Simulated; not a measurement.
Crystal: Mg2Ti.

```
Ti Mg
1.0
     5.83749   -1.47850    0.00000
     5.83749    1.47850    0.00000
    -1.95758    0.00000    7.18628
Ti Mg
2 4
Direct
  0.95494 0.95494 0.41065
  0.59651 0.59651 0.69378
  0.27587 0.27587 0.05119
  0.66929 0.66929 0.34183
  0.33320 0.33320 0.66750
  0.00354 0.00354 0.00172
```

The cell comes from a database or a generator and needn't be the stable form of this composition.

| Item | Value |
| --- | --- |
| Program | unnamed code |
| Task | single point |
| Functional | PBE |
| Potentials or basis | built-in PAW |
| Cutoff | 420 eV (not typed: the program's choice for these potentials) |
| k mesh | 9 × 9 × 4 |
| Occupations | fermi-dirac, width 0.05 eV |
| Spin | no spin polarisation |

On this cell: pressure -0.3 GPa; largest force 0.069 eV/Å; band gap on the k mesh none (metal or under the smearing width).

The same run follows on a disturbed copy (atoms moved at random, drawn with an rms of 0.05 Å):

```
CELL_PARAMETERS angstrom
5.83749 -1.47850 0.00000
5.83749 1.47850 0.00000
-1.95758 0.00000 7.18628
ATOMIC_POSITIONS crystal
Ti 0.97223 0.95085 0.41330
Ti 0.59077 0.60095 0.69208
Mg 0.28144 0.27352 0.05514
Mg 0.65832 0.68648 0.33629
Mg 0.35013 0.31593 0.66896
Mg 0.00193 0.00052 0.00127
```

Problem. What does the disturbed cell give?

Solution. The energy (extrapolated to zero smearing) moves by +5.2 meV/atom; pressure 0.0 GPa; largest force 0.385 eV/Å; band gap on the k mesh none (metal or under the smearing width).

Forces on the atoms (eV/Å):
```
Ti  -0.277  0.119 -0.239
Ti   0.107 -0.137  0.192
Mg  -0.002  0.037 -0.138
Mg  -0.025 -0.121  0.167
Mg   0.046  0.093 -0.050
Mg   0.151  0.009  0.070
```

Stress tensor (GPa, compression positive):
```
-0.12 -0.08  0.13
-0.08 -0.35 -0.17
 0.13 -0.17  0.33
```

Run times: of two timed runs behind this (PBE single point; inputs of 6 atoms), the shorter took 15 s of wall time and the longer 26 s, on 2 threads of Intel Xeon Platinum 8488C (Sapphire Rapids). Launch command: `dft run input.yaml --threads 2 --pin off --max-ram 5120MiB --backend cpu --events-out ev --progress --plain --runs-dir out`. The hosts were shared, so the times are rough. The program was a development build.
